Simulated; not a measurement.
# AlRu: a tetragonal deformation path

Aim: for AlRu, follow a tetragonal deformation at fixed volume.

Computed with an electronic-structure code (DFT r2SCAN, scalar-relativistic, plane waves, PAW, unless a step's input says otherwise).

### Step 1. Starting point

The structure is cubic, space group Pm-3m (No. 221). Conventional cell: a = 2.992 Å, b = 2.992 Å, c = 2.992 Å, α = 90.00°, β = 90.00°, γ = 90.00°. Around Al (site symmetry m-3m) lie 8 Ru at 2.59 Å. Ru (site symmetry m-3m) is surrounded by 8 Al at 2.59 Å.

Coordinates:

```cif
data_structure
_symmetry_space_group_name_H-M 'Pm-3m'
_symmetry_Int_Tables_number 221
_cell_length_a 2.9916
_cell_length_b 2.9916
_cell_length_c 2.9916
_cell_angle_alpha 90.000
_cell_angle_beta 90.000
_cell_angle_gamma 90.000
_cell_volume 26.77
loop_
_atom_site_label
_atom_site_type_symbol
_atom_site_symmetry_multiplicity
_atom_site_Wyckoff_symbol
_atom_site_fract_x
_atom_site_fract_y
_atom_site_fract_z
_atom_site_occupancy
Al1 Al 1 a 0.00000 0.00000 0.00000 1
Ru1 Ru 1 b 0.50000 0.50000 0.50000 1
```

No relaxation comes first: the listed cell is the starting point.

### Step 2. The undisturbed cell

input.yaml reads:

```yaml
crystal:
  lattice:
    - [2.9916, 0.0, 0.0]
    - [0.0, 2.9916, 0.0]
    - [0.0, 0.0, 2.9916]
  atoms:
    - { symbol: Al, position: [0.0, 0.0, 0.0] }
    - { symbol: Ru, position: [0.5, 0.5, 0.5] }
basis:
  ecutwfc: 350.0
kpoints:
  mp_grid: { grid: [10, 10, 10] }
hamiltonian:
  xc: r2scan
scf:
  occupations: { method: gaussian, width: 0.15 }
output:
  forces: true
  stress: true
  eigenvalues: true
```

On the command line:

```console
dft run input.yaml --threads 1 --pin off --max-ram 2560MiB --backend cpu --events-out ev --progress --plain --runs-dir out
```

Output, shortened:

```text
Warning: basis.ecutwfc = 350 eV is below the records' recommended 500 eV, and the density's cutoff is lower with it unless basis.ecutrho_ratio is high enough to keep the records' density cutoff: compare with a run at a higher cutoff
Warning: RAYON_NUM_THREADS=1 ignored (pool sized by the plan → 1); use --threads N
[...]
Pseudopotentials: kind: paw
Pseudopotential: Al, paw, valence charge 3, recommended cutoff 500 eV (meta_gga), Al.paw
Pseudopotential: Ru, paw, valence charge 16, recommended cutoff 500 eV (meta_gga), Ru.paw
Functional definition: r2SCAN
[...]
Crystal: 2 atoms, lattice volume = 26.774 Å³
Basis set: ecut = 350 eV, 389 PW (Γ), exchange–correlation on 80×80×80 points (64 copies of the dense FFT grid, shifted against one another)
Bands: 14, of which v1, the nominal top of the filled ones, is band 10 counted from 1 (9 counted from 0)
Symmetry: 48 space group operations
Space group: Pm-3m (ITA 221), of the structure as read, at distance tolerance 3.0e-5 Å
k-points: 56 of 1000
[...]
SCF iter   1: F=—  HF=-6432.514983 eV  |F-HF|=—  |Δ(HF+E_count)|=         —  Δρ=7.98e-3  dr2=7.59e-3  dr2_τ=2.38e-2  ethr=1.77e-3  ⟨swp⟩=4.9  Hψ=3887  notcnv=0
[...]
SCF iter   6: F=-6432.533174 eV  HF=-6432.533174 eV  |F-HF|=1.24e-8  |Δ(HF+E_count)|=   1.23e-6  Δρ=1.48e-5  dr2=1.70e-8  dr2_τ=4.62e-9  ethr=5.26e-10  ⟨swp⟩=3.9  Hψ=3552  notcnv=0
[...]
SCF converged after 6 iterations
Free energy (F): -6432.533174 eV
[...]
E sigma→0 (E₀):  -6432.524202 eV
Entropy (-TS):   -0.017946 eV (-8.973 meV/atom)
Fermi energy:    15.975834 eV
[...]
--- Forces (eV/Å), atoms counted from 1 ---
  atom   1  Al    -0.00000000    -0.00000000     0.00000000
  atom   2  Ru     0.00000000    -0.00000000    -0.00000000
[...]
--- Stress (GPa, compression-positive) ---
       -1.962972      -0.000000       0.000000
       -0.000000      -1.962972       0.000000
        0.000000       0.000000      -1.962972
  P = ⅓ Tr σ = -1.9630 GPa (-19.630 kbar)
--- Band table (eV; the first three rows and the last of 56) ---
  k-point 0: bands = ["-57.9546", "-27.1215", "-27.1215", "-27.1215", "5.8125", "12.2862", "12.2862", "16.1238", "16.1238", "16.1238", "22.4968", "22.4968", "22.4968", "27.4151"]
[...]
```

Wall time 1.8 s (1 thread of Arm Neoverse V2, shared host); peak memory 0.3 GiB.

Reference values: F = -6432.5332 eV; pressure -1.96 GPa; largest force 0.000 eV/Å; gap on the mesh none (metal).

### Step 3. Next: a tetragonal deformation path

At fixed volume and fractional coordinates, lengths along (0.000, 0.000, 1.000) are scaled against those across it; ρ is that ratio over its starting value.

### Step 4. At ρ = 0.707

Changes to input.yaml since step 2:

```diff
@@ -2,5 +2,5 @@
   lattice:
-    - [2.9916, 0.0, 0.0]
-    - [0.0, 2.9916, 0.0]
-    - [0.0, 0.0, 2.9916]
+    - [3.3581265107, 0.0, 0.0]
+    - [0.0, 3.3581265107, 0.0]
+    - [0.0, 0.0, 2.3741954431]
   atoms:
```

On the command line:

```console
dft run input.yaml --threads 1 --pin off --max-ram 2560MiB --backend cpu --events-out ev --progress --plain --runs-dir out
```

Output, shortened:

```text
Warning: basis.ecutwfc = 350 eV is below the records' recommended 500 eV, and the density's cutoff is lower with it unless basis.ecutrho_ratio is high enough to keep the records' density cutoff: compare with a run at a higher cutoff
Warning: RAYON_NUM_THREADS=1 ignored (pool sized by the plan → 1); use --threads N
[...]
[... 4 set-up lines as earlier in the session ...]
[...]
Crystal: 2 atoms, lattice volume = 26.774 Å³
Basis set: ecut = 350 eV, 399 PW (Γ), exchange–correlation on 96×96×60 points (64 copies of the dense FFT grid, shifted against one another)
Bands: 14, of which v1, the nominal top of the filled ones, is band 10 counted from 1 (9 counted from 0)
Symmetry: 16 space group operations
Space group: P4/mmm (ITA 123), of the structure as read, at distance tolerance 3.0e-5 Å
k-points: 126 of 1000
[...]
SCF iter   1: F=—  HF=-6430.918516 eV  |F-HF|=—  |Δ(HF+E_count)|=         —  Δρ=1.15e-2  dr2=1.66e-2  dr2_τ=1.84e-2  ethr=1.77e-3  ⟨swp⟩=5.1  Hψ=9246  notcnv=0
[...]
SCF iter   7: F=-6430.940975 eV  HF=-6430.940975 eV  |F-HF|=6.06e-10  |Δ(HF+E_count)|=   5.03e-8  Δρ=5.48e-6  dr2=3.41e-9  dr2_τ=2.46e-10  ethr=5.26e-10  ⟨swp⟩=5.0  Hψ=6362  notcnv=0
[...]
SCF converged after 7 iterations
Free energy (F): -6430.940975 eV
[...]
E sigma→0 (E₀):  -6430.931342 eV
Entropy (-TS):   -0.019266 eV (-9.633 meV/atom)
Fermi energy:    16.905287 eV
[...]
--- Forces (eV/Å), atoms counted from 1 ---
  atom   1  Al    -0.00000000     0.00000000     0.00000000
  atom   2  Ru     0.00000000     0.00000000     0.00000000
[...]
--- Stress (GPa, compression-positive) ---
       -6.798534       0.000000       0.000000
        0.000000      -6.798534       0.000000
        0.000000       0.000000      71.585712
  P = ⅓ Tr σ = 19.3295 GPa (193.295 kbar)
--- Band table (eV; the first three rows and the last of 126) ---
  k-point 0: bands = ["-58.0556", "-27.2060", "-27.2060", "-26.5216", "5.7331", "11.2020", "12.1371", "14.7139", "17.9134", "17.9134", "18.9256", "18.9256", "23.8663", "27.0486"]
[...]
```

Wall time 3.9 s (1 thread of Arm Neoverse V2, shared host); peak memory 0.34 GiB.

### Step 5. ρ = 1.414

Changes to input.yaml since step 4:

```diff
@@ -2,5 +2,5 @@
   lattice:
-    - [3.3581265107, 0.0, 0.0]
-    - [0.0, 3.3581265107, 0.0]
-    - [0.0, 0.0, 2.3741954431]
+    - [2.6653467779, 0.0, 0.0]
+    - [0.0, 2.6653467779, 0.0]
+    - [0.0, 0.0, 3.7688003439]
   atoms:
```

On the command line:

```console
dft run input.yaml --threads 1 --pin off --max-ram 2560MiB --backend cpu --events-out ev --progress --plain --runs-dir out
```

Output, shortened:

```text
Warning: basis.ecutwfc = 350 eV is below the records' recommended 500 eV, and the density's cutoff is lower with it unless basis.ecutrho_ratio is high enough to keep the records' density cutoff: compare with a run at a higher cutoff
Warning: RAYON_NUM_THREADS=1 ignored (pool sized by the plan → 1); use --threads N
[...]
[... 4 set-up lines as earlier in the session ...]
[...]
Crystal: 2 atoms, lattice volume = 26.774 Å³
Basis set: ecut = 350 eV, 387 PW (Γ), exchange–correlation on 72×72×96 points (64 copies of the dense FFT grid, shifted against one another)
Bands: 14, of which v1, the nominal top of the filled ones, is band 10 counted from 1 (9 counted from 0)
[... 2 set-up lines as earlier in the session ...]
k-points: 126 of 1000
[...]
SCF iter   1: F=—  HF=-6431.753006 eV  |F-HF|=—  |Δ(HF+E_count)|=         —  Δρ=6.83e-3  dr2=1.14e-2  dr2_τ=1.51e-2  ethr=1.77e-3  ⟨swp⟩=4.8  Hψ=8721  notcnv=0
[...]
SCF iter   7: F=-6431.767963 eV  HF=-6431.767963 eV  |F-HF|=1.11e-8  |Δ(HF+E_count)|=   3.22e-7  Δρ=1.01e-5  dr2=2.92e-8  dr2_τ=5.91e-10  ethr=5.26e-10  ⟨swp⟩=3.7  Hψ=7053  notcnv=0
[...]
SCF converged after 7 iterations
Free energy (F): -6431.767963 eV
[...]
E sigma→0 (E₀):  -6431.758559 eV
Entropy (-TS):   -0.018809 eV (-9.404 meV/atom)
Fermi energy:    16.439112 eV
[...]
--- Forces (eV/Å), atoms counted from 1 ---
  atom   1  Al    -0.00000000    -0.00000000     0.00000000
  atom   2  Ru     0.00000000     0.00000000     0.00000000
[...]
--- Stress (GPa, compression-positive) ---
       14.462531       0.000000       0.000000
        0.000000      14.462531       0.000000
        0.000000       0.000000      -8.672509
  P = ⅓ Tr σ = 6.7509 GPa (67.509 kbar)
--- Band table (eV; the first three rows and the last of 126) ---
  k-point 0: bands = ["-57.9251", "-27.1658", "-26.8529", "-26.8529", "5.6593", "11.8280", "12.0712", "16.3663", "16.3663", "16.4935", "17.8282", "24.1751", "26.6088", "26.6088"]
[...]
```

Run time: 3.7 s. Hardware: 1 thread of Arm Neoverse V2, shared host; peak memory 0.33 GiB.

### Step 6. Point ρ = 0.850

Changes to input.yaml since step 5:

```diff
@@ -2,5 +2,5 @@
   lattice:
-    - [2.6653467779, 0.0, 0.0]
-    - [0.0, 2.6653467779, 0.0]
-    - [0.0, 0.0, 3.7688003439]
+    - [3.1581339715, 0.0, 0.0]
+    - [0.0, 3.1581339715, 0.0]
+    - [0.0, 0.0, 2.6844138758]
   atoms:
```

On the command line:

```console
dft run input.yaml --threads 1 --pin off --max-ram 2560MiB --backend cpu --events-out ev --progress --plain --runs-dir out
```

Output, shortened:

```text
Warning: basis.ecutwfc = 350 eV is below the records' recommended 500 eV, and the density's cutoff is lower with it unless basis.ecutrho_ratio is high enough to keep the records' density cutoff: compare with a run at a higher cutoff
Warning: RAYON_NUM_THREADS=1 ignored (pool sized by the plan → 1); use --threads N
[...]
[... 4 set-up lines as earlier in the session ...]
[...]
Crystal: 2 atoms, lattice volume = 26.774 Å³
Basis set: ecut = 350 eV, 405 PW (Γ), exchange–correlation on 80×80×72 points (64 copies of the dense FFT grid, shifted against one another)
Bands: 14, of which v1, the nominal top of the filled ones, is band 10 counted from 1 (9 counted from 0)
[... 2 set-up lines as earlier in the session ...]
k-points: 126 of 1000
[...]
SCF iter   1: F=—  HF=-6432.186280 eV  |F-HF|=—  |Δ(HF+E_count)|=         —  Δρ=8.05e-3  dr2=8.08e-3  dr2_τ=2.09e-2  ethr=1.77e-3  ⟨swp⟩=4.9  Hψ=8682  notcnv=0
[...]
SCF iter   7: F=-6432.204585 eV  HF=-6432.204585 eV  |F-HF|=2.46e-9  |Δ(HF+E_count)|=   9.71e-8  Δρ=6.03e-6  dr2=3.11e-9  dr2_τ=7.49e-10  ethr=5.26e-10  ⟨swp⟩=4.8  Hψ=6644  notcnv=0
[...]
SCF converged after 7 iterations
Free energy (F): -6432.204585 eV
[...]
E sigma→0 (E₀):  -6432.195343 eV
Entropy (-TS):   -0.018483 eV (-9.242 meV/atom)
Fermi energy:    16.261605 eV
[...]
--- Forces (eV/Å), atoms counted from 1 ---
  atom   1  Al    -0.00000000     0.00000000     0.00000000
  atom   2  Ru     0.00000000     0.00000000     0.00000000
[...]
--- Stress (GPa, compression-positive) ---
      -11.299300       0.000000       0.000000
        0.000000     -11.299300       0.000000
        0.000000       0.000000      28.065259
  P = ⅓ Tr σ = 1.8222 GPa (18.222 kbar)
--- Band table (eV; the first three rows and the last of 126) ---
  k-point 0: bands = ["-57.9510", "-27.1855", "-27.1855", "-26.8630", "5.7849", "12.1485", "12.2173", "15.3948", "16.7396", "16.7396", "20.7590", "20.7590", "26.2183", "26.4728"]
[...]
```

It took 3.8 s on 1 thread of Arm Neoverse V2, shared host; peak memory 0.33 GiB.

### Step 7. Point ρ = 1.200

Changes to input.yaml since step 6:

```diff
@@ -2,5 +2,5 @@
   lattice:
-    - [3.1581339715, 0.0, 0.0]
-    - [0.0, 3.1581339715, 0.0]
-    - [0.0, 0.0, 2.6844138758]
+    - [2.815203384, 0.0, 0.0]
+    - [0.0, 2.815203384, 0.0]
+    - [0.0, 0.0, 3.3782440608]
   atoms:
```

On the command line:

```console
dft run input.yaml --threads 1 --pin off --max-ram 2560MiB --backend cpu --events-out ev --progress --plain --runs-dir out
```

Output, shortened:

```text
[...]
SCF converged after 7 iterations
Free energy (F): -6432.222315 eV
[...]
E sigma→0 (E₀):  -6432.215277 eV
Entropy (-TS):   -0.014076 eV (-7.038 meV/atom)
Fermi energy:    16.162355 eV
[...]
--- Forces (eV/Å), atoms counted from 1 ---
  atom   1  Al    -0.00000000    -0.00000000     0.00000000
  atom   2  Ru     0.00000000     0.00000000     0.00000000
[...]
--- Stress (GPa, compression-positive) ---
       10.655847       0.000000       0.000000
        0.000000      10.655847       0.000000
        0.000000       0.000000     -17.870658
  P = ⅓ Tr σ = 1.1470 GPa (11.470 kbar)
--- Band table (eV; the first three rows and the last of 126) ---
  k-point 0: bands = ["-57.9122", "-27.1978", "-26.9659", "-26.9659", "5.7674", "12.1267", "12.2933", "16.0060", "16.0060", "17.0437", "18.9742", "24.5545", "24.5545", "26.4869"]
[...]
```

It took 4.2 s on 1 thread of Arm Neoverse V2, shared host; peak memory 0.33 GiB.

### Step 8. At ρ = 0.780

Changes to input.yaml since step 7:

```diff
@@ -2,5 +2,5 @@
   lattice:
-    - [2.815203384, 0.0, 0.0]
-    - [0.0, 2.815203384, 0.0]
-    - [0.0, 0.0, 3.3782440608]
+    - [3.2499149099, 0.0, 0.0]
+    - [0.0, 3.2499149099, 0.0]
+    - [0.0, 0.0, 2.5349336297]
   atoms:
```

On the command line:

```console
dft run input.yaml --threads 1 --pin off --max-ram 2560MiB --backend cpu --events-out ev --progress --plain --runs-dir out
```

Output, shortened:

```text
Warning: basis.ecutwfc = 350 eV is below the records' recommended 500 eV, and the density's cutoff is lower with it unless basis.ecutrho_ratio is high enough to keep the records' density cutoff: compare with a run at a higher cutoff
Warning: RAYON_NUM_THREADS=1 ignored (pool sized by the plan → 1); use --threads N
[...]
[... 4 set-up lines as earlier in the session ...]
[...]
Crystal: 2 atoms, lattice volume = 26.774 Å³
Basis set: ecut = 350 eV, 387 PW (Γ), exchange–correlation on 80×80×64 points (64 copies of the dense FFT grid, shifted against one another)
Bands: 14, of which v1, the nominal top of the filled ones, is band 10 counted from 1 (9 counted from 0)
[... 2 set-up lines as earlier in the session ...]
k-points: 126 of 1000
[...]
SCF iter   1: F=—  HF=-6431.703035 eV  |F-HF|=—  |Δ(HF+E_count)|=         —  Δρ=9.12e-3  dr2=1.25e-2  dr2_τ=1.77e-2  ethr=1.77e-3  ⟨swp⟩=5.0  Hψ=8866  notcnv=0
[...]
SCF iter   7: F=-6431.722130 eV  HF=-6431.722130 eV  |F-HF|=1.35e-9  |Δ(HF+E_count)|=   2.67e-8  Δρ=7.79e-6  dr2=1.02e-8  dr2_τ=1.55e-9  ethr=5.26e-10  ⟨swp⟩=3.5  Hψ=6884  notcnv=0
[...]
SCF converged after 7 iterations
Free energy (F): -6431.722130 eV
[...]
E sigma→0 (E₀):  -6431.712344 eV
Entropy (-TS):   -0.019572 eV (-9.786 meV/atom)
Fermi energy:    16.603958 eV
[...]
--- Forces (eV/Å), atoms counted from 1 ---
  atom   1  Al    -0.00000000     0.00000000     0.00000000
  atom   2  Ru     0.00000000    -0.00000000    -0.00000000
[...]
--- Stress (GPa, compression-positive) ---
      -12.562304      -0.000000      -0.000000
       -0.000000     -12.562304      -0.000000
       -0.000000      -0.000000      48.701411
  P = ⅓ Tr σ = 7.8589 GPa (78.589 kbar)
--- Band table (eV; the first three rows and the last of 126) ---
  k-point 0: bands = ["-57.9751", "-27.2083", "-27.2083", "-26.6936", "5.7577", "11.8482", "12.1712", "15.0513", "17.2323", "17.2323", "19.8872", "19.8872", "25.1675", "27.3757"]
[...]
```

Wall time 3.5 s (1 thread of Arm Neoverse V2, shared host); peak memory 0.33 GiB.

### Step 9. Point ρ = 1.300

Changes to input.yaml since step 8:

```diff
@@ -2,5 +2,5 @@
   lattice:
-    - [3.2499149099, 0.0, 0.0]
-    - [0.0, 3.2499149099, 0.0]
-    - [0.0, 0.0, 2.5349336297]
+    - [2.7410843945, 0.0, 0.0]
+    - [0.0, 2.7410843945, 0.0]
+    - [0.0, 0.0, 3.5634097128]
   atoms:
```

On the command line:

```console
dft run input.yaml --threads 1 --pin off --max-ram 2560MiB --backend cpu --events-out ev --progress --plain --runs-dir out
```

Output, shortened:

```text
[...]
SCF converged after 7 iterations
Free energy (F): -6431.974438 eV
[...]
E sigma→0 (E₀):  -6431.964241 eV
Entropy (-TS):   -0.020395 eV (-10.197 meV/atom)
Fermi energy:    16.279670 eV
[...]
--- Forces (eV/Å), atoms counted from 1 ---
  atom   1  Al    -0.00000000     0.00000000     0.00000000
  atom   2  Ru     0.00000000    -0.00000000    -0.00000000
[...]
--- Stress (GPa, compression-positive) ---
       12.126869      -0.000000      -0.000000
       -0.000000      12.126869      -0.000000
       -0.000000      -0.000000     -11.913551
  P = ⅓ Tr σ = 4.1134 GPa (41.134 kbar)
--- Band table (eV; the first three rows and the last of 126) ---
  k-point 0: bands = ["-57.8970", "-27.1545", "-26.9065", "-26.9065", "5.7218", "12.0007", "12.2100", "16.1522", "16.1522", "17.4308", "17.6872", "25.4789", "25.5315", "25.5315"]
[...]
```

It took 4 s on 1 thread of Arm Neoverse V2, shared host; peak memory 0.33 GiB.

### Step 10. At ρ = 0.920

Changes to input.yaml since step 9:

```diff
@@ -2,5 +2,5 @@
   lattice:
-    - [2.7410843945, 0.0, 0.0]
-    - [0.0, 2.7410843945, 0.0]
-    - [0.0, 0.0, 3.5634097128]
+    - [3.0759144248, 0.0, 0.0]
+    - [0.0, 3.0759144248, 0.0]
+    - [0.0, 0.0, 2.8298412708]
   atoms:
```

On the command line:

```console
dft run input.yaml --threads 1 --pin off --max-ram 2560MiB --backend cpu --events-out ev --progress --plain --runs-dir out
```

Output, shortened:

```text
[...]
SCF converged after 6 iterations
Free energy (F): -6432.454581 eV
[...]
E sigma→0 (E₀):  -6432.445972 eV
Entropy (-TS):   -0.017219 eV (-8.609 meV/atom)
Fermi energy:    16.050256 eV
[...]
--- Forces (eV/Å), atoms counted from 1 ---
  atom   1  Al    -0.00000000     0.00000000     0.00000000
  atom   2  Ru     0.00000000     0.00000000     0.00000000
[...]
--- Stress (GPa, compression-positive) ---
       -7.002160       0.000000       0.000000
        0.000000      -7.002160       0.000000
        0.000000       0.000000      10.729477
  P = ⅓ Tr σ = -1.0916 GPa (-10.916 kbar)
--- Band table (eV; the first three rows and the last of 126) ---
  k-point 0: bands = ["-57.9504", "-27.1527", "-27.1527", "-27.0170", "5.8048", "12.2603", "12.2625", "15.7417", "16.3822", "16.3822", "21.5899", "21.5899", "24.4215", "26.9925"]
[...]
```

Wall time 3.5 s (1 thread of Arm Neoverse V2, shared host); peak memory 0.33 GiB.

### Step 11. Point ρ = 1.100

Changes to input.yaml since step 10:

```diff
@@ -2,5 +2,5 @@
   lattice:
-    - [3.0759144248, 0.0, 0.0]
-    - [0.0, 3.0759144248, 0.0]
-    - [0.0, 0.0, 2.8298412708]
+    - [2.8980505923, 0.0, 0.0]
+    - [0.0, 2.8980505923, 0.0]
+    - [0.0, 0.0, 3.1878556515]
   atoms:
```

On the command line:

```console
dft run input.yaml --threads 1 --pin off --max-ram 2560MiB --backend cpu --events-out ev --progress --plain --runs-dir out
```

Output, shortened:

```text
[...]
SCF converged after 7 iterations
Free energy (F): -6432.443971 eV
[...]
E sigma→0 (E₀):  -6432.436057 eV
Entropy (-TS):   -0.015828 eV (-7.914 meV/atom)
Fermi energy:    16.032912 eV
[...]
--- Forces (eV/Å), atoms counted from 1 ---
  atom   1  Al     0.00000000     0.00000000     0.00000000
  atom   2  Ru     0.00000000     0.00000000     0.00000000
[...]
--- Stress (GPa, compression-positive) ---
        4.400898       0.000000       0.000000
        0.000000       4.400898       0.000000
        0.000000       0.000000     -12.005942
  P = ⅓ Tr σ = -1.0680 GPa (-10.680 kbar)
--- Band table (eV; the first three rows and the last of 126) ---
  k-point 0: bands = ["-57.9395", "-27.1784", "-27.0552", "-27.0552", "5.8011", "12.2307", "12.2986", "15.9863", "15.9863", "16.5910", "20.5418", "23.5505", "23.5505", "27.2056"]
[...]
```

Run time: 3.4 s. Hardware: 1 thread of Arm Neoverse V2, shared host; peak memory 0.33 GiB.

### Step 12. At ρ = 0.650

Changes to input.yaml since step 11:

```diff
@@ -2,5 +2,5 @@
   lattice:
-    - [2.8980505923, 0.0, 0.0]
-    - [0.0, 2.8980505923, 0.0]
-    - [0.0, 0.0, 3.1878556515]
+    - [3.4535499281, 0.0, 0.0]
+    - [0.0, 3.4535499281, 0.0]
+    - [0.0, 0.0, 2.2448074533]
   atoms:
```

On the command line:

```console
dft run input.yaml --threads 1 --pin off --max-ram 2560MiB --backend cpu --events-out ev --progress --plain --runs-dir out
```

Output, shortened:

```text
[...]
SCF converged after 7 iterations
Free energy (F): -6430.088148 eV
[...]
E sigma→0 (E₀):  -6430.082436 eV
Entropy (-TS):   -0.011424 eV (-5.712 meV/atom)
Fermi energy:    17.067176 eV
[...]
--- Forces (eV/Å), atoms counted from 1 ---
  atom   1  Al     0.00000000     0.00000000     0.00000000
  atom   2  Ru     0.00000000    -0.00000000    -0.00000000
[...]
--- Stress (GPa, compression-positive) ---
       -3.466451      -0.000000      -0.000000
       -0.000000      -3.466451      -0.000000
       -0.000000      -0.000000     104.357083
  P = ⅓ Tr σ = 32.4747 GPa (324.747 kbar)
--- Band table (eV; the first three rows and the last of 126) ---
  k-point 0: bands = ["-58.2287", "-27.2823", "-27.2823", "-26.2747", "5.7228", "10.4874", "12.0746", "14.3633", "18.1531", "18.1531", "18.6035", "18.6035", "22.7632", "26.6151"]
[...]
```

It took 3.8 s on 1 thread of Arm Neoverse V2, shared host; peak memory 0.34 GiB.

(Continued in part 2 of 2.)
